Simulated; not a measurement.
Molecular dynamics of NaVH8N2F6

The input (input.yaml):

```yaml
accuracy: low
crystal:
  lattice:
    - [0.0, 4.290843, 4.290843]
    - [4.290843, 0.0, 4.290843]
    - [4.290843, 4.290843, 0.0]
  atoms:
    - { symbol: Na, position: [0.49049912, 0.52638759, 0.51510239] }
    - { symbol: V, position: [0.00853885, -0.01029688, -0.01598339], spin: 1.5 }
    - { symbol: H, position: [0.45450962, 0.16534649, 0.32950123] }
    - { symbol: H, position: [0.84864223, 0.82229348, 0.53074342] }
    - { symbol: H, position: [0.25262631, 0.34402237, 0.14551758] }
    - { symbol: H, position: [0.16050888, 0.08676302, 0.41134139] }
    - { symbol: H, position: [0.57488829, 0.80921388, 0.81800671] }
    - { symbol: H, position: [0.84005206, 0.7897947, 0.83968199] }
    - { symbol: H, position: [0.13311026, 0.33995661, 0.46554405] }
    - { symbol: H, position: [0.83154274, 0.54141699, 0.77185552] }
    - { symbol: "N", position: [0.25361424, 0.22544366, 0.33400674] }
    - { symbol: "N", position: [0.77636689, 0.74069521, 0.72666339] }
    - { symbol: F, position: [0.79105372, 0.2518434, 0.1550119] }
    - { symbol: F, position: [0.24014087, 0.74199321, 0.79629483] }
    - { symbol: F, position: [0.20410993, 0.76511073, 0.26571516] }
    - { symbol: F, position: [0.72532681, 0.25931647, 0.80128492] }
    - { symbol: F, position: [0.23327682, 0.21251808, 0.76815559] }
    - { symbol: F, position: [0.76750168, 0.79523022, 0.17682511] }
magnetization:
  spin_polarized: true
basis:
  ecutwfc: 420.0
kpoints:
  mp_grid: { grid: [2, 2, 2] }
hamiltonian:
  xc: pbe
scf:
  occupations: { method: fermi_dirac, width: 0.05 }
  lower_state_search: "off"
md:
  timestep: 0.75
  n_steps: 150
  ensemble: nvt_langevin
  temperature: 2400.0
  initial_velocities: maxwell_boltzmann
  seed: 390517
  friction: 0.005
```

Launched with:

```bash
$ dft run input.yaml --threads 1 --pin off --max-ram 3072MiB --backend cpu --events-out ev --progress --plain --runs-dir out
```

It goes on from the last frame of an earlier run, with new velocities.

Output, in part (step lines):

```
md step     0: t =     0.00 fs  T =  2266.7 K  F+E_penalty+E_count = -10153.77595557 eV  E_kin = 5.273808 eV  (18 SCF iters)
md step     1: t =     0.75 fs  T =  2374.6 K  F+E_penalty+E_count = -10153.84040344 eV  E_kin = 5.524942 eV  (11 SCF iters)
md step     2: t =     1.50 fs  T =  2115.5 K  F+E_penalty+E_count = -10153.39309416 eV  E_kin = 4.922109 eV  (11 SCF iters)
md step     3: t =     2.25 fs  T =  1842.2 K  F+E_penalty+E_count = -10152.75870417 eV  E_kin = 4.286280 eV  (11 SCF iters)
md step     4: t =     3.00 fs  T =  1635.2 K  F+E_penalty+E_count = -10152.26499279 eV  E_kin = 3.804644 eV  (11 SCF iters)
md step     5: t =     3.75 fs  T =  1491.9 K  F+E_penalty+E_count = -10152.04895670 eV  E_kin = 3.471262 eV  (11 SCF iters)
md step     6: t =     4.50 fs  T =  1499.2 K  F+E_penalty+E_count = -10152.09797360 eV  E_kin = 3.488079 eV  (11 SCF iters)
md step     7: t =     5.25 fs  T =  1544.2 K  F+E_penalty+E_count = -10152.35704872 eV  E_kin = 3.592940 eV  (11 SCF iters)
[... lines left out ...]
md step   150: t =   112.50 fs  T =  1631.0 K  F+E_penalty+E_count = -10151.13526094 eV  E_kin = 3.794780 eV  (11 SCF iters)
```

The steps, from the saved trajectory:

```tsv
time (fs)	T (K)	potential energy less start (eV)
0.0	2267	0.000
3.8	1492	1.727
7.5	1696	0.906
11.2	2015	0.308
15.0	1314	2.192
18.8	1621	1.742
22.5	2048	0.776
26.2	1596	1.855
30.0	1471	2.244
33.8	1553	1.667
37.5	1652	1.506
41.2	1383	1.894
45.0	1461	1.969
48.8	1867	1.036
52.5	1921	1.280
56.2	1696	1.702
60.0	2190	0.841
63.8	2148	1.321
67.5	1642	2.328
71.2	1997	1.607
75.0	1808	2.648
78.8	1511	3.657
82.5	2026	2.669
86.2	2135	2.735
90.0	1891	2.906
93.8	2165	2.318
97.5	1972	2.433
101.2	1769	2.904
105.0	1899	2.473
108.8	2000	2.295
112.5	1631	2.641
```

All steps were run. The mean temperature of the second half is 21 % below the set value. A run of 0.11 ps of so small a system gives no equilibrium averages. No Hubbard correction was used and the magnetic state wasn't searched. Limits of this set-up: coarse k mesh, low accuracy level.

Mean squared displacements from the first frame to the last, about the centre of mass: Na 0.33 Å², V 0.06 Å², H 2.74 Å², N 0.66 Å², F 0.15 Å².

Last frame:

```xyz
18
Lattice="0.0000 4.2908 4.2908 4.2908 0.0000 4.2908 4.2908 4.2908 0.0000" Properties=species:S:1:pos:R:3
Na 4.230 4.685 3.800
V 0.084 0.383 -0.173
H 3.033 2.921 2.665
H 6.378 7.185 5.072
H 2.895 1.257 2.372
H 1.712 2.351 3.042
H 6.677 5.834 5.867
H 7.326 7.342 6.494
H 1.915 2.389 1.448
H 8.160 6.191 5.366
N 2.428 2.111 2.277
N 7.136 6.607 5.702
F 2.033 4.253 3.711
F 6.855 4.412 3.965
F 4.576 2.391 3.960
F 4.666 6.784 4.334
F 4.882 4.093 1.741
F 4.269 4.423 6.521
```

Time of the run: 28 min on 1 thread of Arm Neoverse V1 (shared host), peak memory 0.52 GiB.
